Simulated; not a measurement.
# CH5NSSi: single points with varied inputs, part 2 of 2

Gaussian basis; the settings change from run to run. The steps go on from the part before.

**7. B2PLYP/def2-mTZVPP**

Set apart from the defaults: finite nuclei, a point charge of 2.00 e beside it.

Input file in.yaml:

```yaml
crystal:
  periodic: [false, false, false]
  atoms:
    - {symbol: C, position_ang: [-0.473359, 0.416513, -1.868590]}
    - {symbol: S, position_ang: [0.689560, 0.399906, -0.477260]}
    - {symbol: Si, position_ang: [-0.528341, -0.529790, 1.017601]}
    - {symbol: N, position_ang: [0.607038, -0.523735, 2.295757]}
    - {symbol: H, position_ang: [-0.632388, 1.444765, -2.190595]}
    - {symbol: H, position_ang: [-1.429775, -0.019221, -1.573524]}
    - {symbol: H, position_ang: [-0.055875, -0.160415, -2.692695]}
    - {symbol: H, position_ang: [1.551735, -0.170556, 2.276941]}
    - {symbol: H, position_ang: [0.359907, -0.903767, 3.195264]}
basis:
  gaussian: {orbitals: def2-mTZVPP, nuclear_model: gaussian, point_charges: [{charge: 2.00, position_ang: [4.064, -0.242, 0.022]}]}
hamiltonian: {xc: {name: B2PLYP}}
output: {forces: true}
```

Launch:

```bash
$ dft run in.yaml --threads 4 --pin off --events-out ev --progress --plain --max-ram 10444MiB
```

The log of the run, shortened:

```text
Functional definition: B2PLYP
  name "B2PLYP"
  cite "Grimme, J. Chem. Phys. 124, 034108 (2006) doi:10.1063/1.2148954"
  cite "Becke, Phys. Rev. A 38, 3098 (1988) doi:10.1103/PhysRevA.38.3098"
  cite "Lee, Yang & Parr, Phys. Rev. B 37, 785 (1988) doi:10.1103/PhysRevB.37.785"
[...]
1125 factors; integrals over basis functions are off by at most 1.1e-3 eV
[...]
mean field -21310.19215533 eV, -783.1351171413 hartree, gradient 6.0e-6 eV, S^2 0.000000; 0 other end points of the search recorded, 0 dependent functions left out
12 core orbitals not correlated: weight in the atoms' cores, before any rotation towards them, 1.000 or more for the frozen orbitals, at most 0.000 for the correlated occupied ones
reference -21310.19230696 eV, -783.1351227136 hartree; 12, 12 occupied and 98, 98 virtual orbitals, 1125 factors
second order -19.48584720 eV of doubles, -0.00000000 eV of singles
[...]
Total energy: -21315.45348570 eV, -783.3284674663 hartree
Atom 0 at    -0.473359     0.416513    -1.868590 Å, force    -0.188354     0.027574    -1.149801 eV/Å
Atom 1 at     0.689560     0.399906    -0.477260 Å, force     2.352161     0.192480     0.233339 eV/Å
Atom 2 at    -0.528341    -0.529790     1.017601 Å, force    -1.167602    -0.538321     0.635171 eV/Å
Atom 3 at     0.607038    -0.523735     2.295757 Å, force     0.514121    -0.074546    -0.292265 eV/Å
Atom 4 at    -0.632388     1.444765    -2.190595 Å, force     0.066537    -0.058740     0.138862 eV/Å
Atom 5 at    -1.429775    -0.019221    -1.573524 Å, force     0.182415     0.013581     0.169151 eV/Å
Atom 6 at    -0.055875    -0.160415    -2.692695 Å, force    -0.094940     0.035878     0.078170 eV/Å
Atom 7 at     1.551735    -0.170556     2.276941 Å, force    -0.123361     0.173365     0.375311 eV/Å
Atom 8 at     0.359907    -0.903767     3.195264 Å, force     0.005626    -0.036842     0.250888 eV/Å
Dipole moment:    -1.026336    -0.081087     0.181789 e Å
```

It took 3.8 s on 4 threads of Arm Neoverse V1, shared host; peak memory 0.31 GiB.

Largest force 2.372 eV/Å, dipole 5.02 D.

**8. B97M-V/ANO-RCC-VTZP**

Set apart from the defaults: a point charge of 1.00 e beside it, the search for lower states set to off.

in.yaml: that of step 7 with these lines changed.

```diff
@@ -13,4 +13,5 @@
 basis:
-  gaussian: {orbitals: def2-mTZVPP, nuclear_model: gaussian, point_charges: [{charge: 2.00, position_ang: [4.064, -0.242, 0.022]}]}
-hamiltonian: {xc: {name: B2PLYP}}
+  gaussian: {orbitals: ANO-RCC-VTZP, point_charges: [{charge: 1.00, position_ang: [5.045, -0.427, -0.974]}]}
+hamiltonian: {xc: {name: B97M-V}}
+scf: {lower_state_search: off}
 output: {forces: true}
```

Launched as before.

The log of the run, shortened:

```text
Functional definition: B97M-V
  name "B97M-V"
  cite "Mardirossian & Head-Gordon, J. Chem. Phys. 142, 074111 (2015) doi:10.1063/1.4907719"
  cite "Becke, J. Chem. Phys. 107, 8554 (1997) doi:10.1063/1.475007"
  cite "Vydrov & Van Voorhis, J. Chem. Phys. 133, 244103 (2010) doi:10.1063/1.3521275"
  # Of w^i u^j: cxij and so on, Table III.
[...]
  gx(w, u) = cx00 + cx01*u + cx02*u^2 + (cx10 + cx11*u)*w
  gss(w, u) = css00 + css02*u^2 + css10*w + (css32*w^3 + css42*w^4)*u^2
  gos(w, u) = cos00 + cos01*u + cos03*u^3 + cos10*w + cos32*w^3*u^2
[...]
      + integral(e_c_pw_mod_opposite_spin*gos(b97_w_opposite, b97_u_opposite)) + vv10(b, c)
[...]
1412 factors; their error is unknown
[...]
mean field -21366.84247304 eV, -785.2169779183 hartree, gradient 3.1e-6 eV, S^2 0.000000; 0 other end points of the search recorded, 0 dependent functions left out
[...]
Atom 0 at    -0.473359     0.416513    -1.868590 Å, force    -0.110391     0.039571    -0.330296 eV/Å
Atom 1 at     0.689560     0.399906    -0.477260 Å, force     0.384915     0.081295    -0.159042 eV/Å
Atom 2 at    -0.528341    -0.529790     1.017601 Å, force    -0.244017    -0.148745     0.288890 eV/Å
Atom 3 at     0.607038    -0.523735     2.295757 Å, force     0.145397    -0.058015    -0.008438 eV/Å
Atom 4 at    -0.632388     1.444765    -2.190595 Å, force     0.032417    -0.232085     0.083610 eV/Å
Atom 5 at    -1.429775    -0.019221    -1.573524 Å, force     0.234228     0.092925    -0.042228 eV/Å
Atom 6 at    -0.055875    -0.160415    -2.692695 Å, force    -0.136740     0.123547     0.158761 eV/Å
Atom 7 at     1.551735    -0.170556     2.276941 Å, force    -0.238868    -0.043353     0.153848 eV/Å
Atom 8 at     0.359907    -0.903767     3.195264 Å, force     0.113565     0.109010    -0.136014 eV/Å
Dipole moment:    -0.316039    -0.044522     0.222382 e Å
Checks for a lower state left out: stability, starts, cluster_reference, orbital_swaps, neighbouring_geometries, increment
```

Run time: 9 s. Hardware: 4 threads of Arm Neoverse V1, shared host; peak memory 0.37 GiB.

Largest force 0.424 eV/Å, dipole 1.87 D.

**9. PBE0-DH/cc-pVDZ**

in.yaml: that of step 8 with these lines changed.

```diff
@@ -13,5 +13,4 @@
 basis:
-  gaussian: {orbitals: ANO-RCC-VTZP, point_charges: [{charge: 1.00, position_ang: [5.045, -0.427, -0.974]}]}
-hamiltonian: {xc: {name: B97M-V}}
-scf: {lower_state_search: off}
+  gaussian: {orbitals: cc-pVDZ}
+hamiltonian: {xc: {name: PBE0-DH}}
 output: {forces: true}
```

Same command.

The log of the run, shortened:

```text
Functional definition: PBE0-DH
  name "PBE0-DH"
  cite "Brémond & Adamo, J. Chem. Phys. 135, 024106 (2011) doi:10.1063/1.3604569"
  cite "Perdew, Burke & Ernzerhof, Phys. Rev. Lett. 77, 3865 (1996) doi:10.1103/PhysRevLett.77.3865"
[...]
858 factors; integrals over basis functions are off by at most 1.3e-3 eV
[...]
mean field -21308.46159143 eV, -783.0715200910 hartree, gradient 1.8e-6 eV, S^2 0.000000; 0 other end points of the search recorded, 0 dependent functions left out
12 core orbitals not correlated: weight in the atoms' cores, before any rotation towards them, 1.000 or more for the frozen orbitals, at most 0.000 for the correlated occupied ones
reference -21308.46160896 eV, -783.0715207354 hartree; 12, 12 occupied and 65, 65 virtual orbitals, 858 factors
second order -18.17787903 eV of doubles, -0.00000000 eV of singles
[...]
Total energy: -21310.73384384 eV, -783.1550238270 hartree
Atom 0 at    -0.473359     0.416513    -1.868590 Å, force     0.041544    -0.006485     0.067514 eV/Å
Atom 1 at     0.689560     0.399906    -0.477260 Å, force     0.244212     0.123044    -0.103889 eV/Å
Atom 2 at    -0.528341    -0.529790     1.017601 Å, force    -0.486466    -0.134170    -0.138033 eV/Å
Atom 3 at     0.607038    -0.523735     2.295757 Å, force     0.166273     0.012686     0.150494 eV/Å
Atom 4 at    -0.632388     1.444765    -2.190595 Å, force    -0.026620     0.183041    -0.057530 eV/Å
Atom 5 at    -1.429775    -0.019221    -1.573524 Å, force    -0.173065    -0.073052     0.034207 eV/Å
Atom 6 at    -0.055875    -0.160415    -2.692695 Å, force     0.075672    -0.100853    -0.147277 eV/Å
Atom 7 at     1.551735    -0.170556     2.276941 Å, force     0.187272     0.061354     0.022911 eV/Å
Atom 8 at     0.359907    -0.903767     3.195264 Å, force    -0.028822    -0.065565     0.171603 eV/Å
Dipole moment:     0.056774    -0.037808     0.180381 e Å
```

Wall time 2.7 s (4 threads of Arm Neoverse V1, shared host).

Largest force 0.523 eV/Å, dipole 0.93 D.

**10. revPBE/def2-SVPD**

Options: a grid of angular degree 23, D3(BJ) with three-body dispersion, relativity set to scalar, high accuracy, the search for lower states set to light.

in.yaml: that of step 9 with these lines changed.

```diff
@@ -13,4 +13,5 @@
 basis:
-  gaussian: {orbitals: cc-pVDZ}
-hamiltonian: {xc: {name: PBE0-DH}}
-output: {forces: true}
+  gaussian: {orbitals: def2-SVPD, final_grid: {core_spheres: 8, valence_spheres: 7, degree: 23}}
+hamiltonian: {xc: {name: revPBE}, dispersion: d3bjatm, pseudopotentials: {relativity: scalar}}
+accuracy: high
+scf: {lower_state_search: light}
```

The command is unchanged.

The log of the run:

```text
Functional definition: revPBE
  name "revPBE"
  cite "Zhang & Yang, Phys. Rev. Lett. 80, 890 (1998) doi:10.1103/PhysRevLett.80.890"
  cite "Perdew, Burke & Ernzerhof, Phys. Rev. Lett. 77, 3865 (1996) doi:10.1103/PhysRevLett.77.3865"
  parameter kappa = 1.245
  parameter beta = 0.06672455060314922
  exchange = pbe_x(kappa = kappa, mu = beta*pi^2/3)
  correlation = pbe_c(beta = beta)
2601 factors; integrals over basis functions are off by at most 3.8e-9 eV
mean field evaluation 1: about -21341.1310 eV, gradient 7.3e1 eV
mean field evaluation 2: about -21297.6142 eV, gradient 1.3e2 eV
mean field evaluation 4: about -21352.1951 eV, gradient 1.4e1 eV
mean field evaluation 8: about -21352.7277 eV, gradient 1.6e-1 eV
mean field evaluation 16: about -21352.7248 eV, gradient 4.0e-5 eV
mean field -21352.72477891 eV, -784.6981622281 hartree, gradient 1.1e-8 eV, S^2 0.000000; 0 other end points of the search recorded, 0 dependent functions left out
reference -21352.72478540 eV, -784.6981624668 hartree; 24, 24 occupied and 107, 107 virtual orbitals, 2601 factors
Total energy: -21353.25520572 eV, -784.7176550540 hartree
Relativity: scalar
```

Run time: 1.9 s. Hardware: 4 threads of Arm Neoverse V1, shared host; peak memory 0.38 GiB.

**11. All runs side by side**

```csv
level,charge,multiplicity,geometry,functions,energy (eV),time
wB97/pcseg-2,0,1,scaled,198,-21323.033,3.1 s
CCSD/ANO-RCC-VTZP,0,1,relaxed,198,-21340.558,16 s
B2GP-PLYP/aug-cc-pVDZ,0,1,relaxed,145,-21309.845,34 s
rPW86-PBE/def2-TZVPD,0,1,relaxed,208,-21347.894,18 s
SPW92/def2-mTZVP,0,1,scaled,97,-21231.327,0.45 s
B2PLYP/def2-mTZVPP,0,1,"relaxed, point charge",122,-21315.453,3.8 s
B97M-V/ANO-RCC-VTZP,0,1,"relaxed, point charge",198,-21366.843,9 s
PBE0-DH/cc-pVDZ,0,1,relaxed,89,-21310.734,2.7 s
revPBE/def2-SVPD,0,1,relaxed,131,-21353.255,1.9 s
```

**12. Summary of results**

The summary covers parts 1 to 2.

| quantity | value |
| --- | --- |
| runs | 9 |
| quickest | SPW92/def2-mTZVP, 0.45 s |
| slowest | B2GP-PLYP/aug-cc-pVDZ, 34 s |
| spread of total energies, same state and geometry | 43.4 eV |
| dipole, same state and geometry | 0.61 to 0.93 D |

In words: B2GP-PLYP/aug-cc-pVDZ took 74 times as long as SPW92/def2-mTZVP. The jobs differ in tasks and options as well as level. The totals spread over 43 eV; they can't be compared across methods or bases. Some of these runs are scalar-relativistic and others not, which shifts the totals of all-electron atoms past neon by eV; core potentials, where a basis has them, take the core out of the total altogether. At the PBE0-D4/def2-TZVP geometry and in the same state, runs without warnings or point charges leave forces up to 0.96 eV/Å (B2GP-PLYP/aug-cc-pVDZ). At that geometry and state the dipole changes by 53 % between the lowest and highest value.
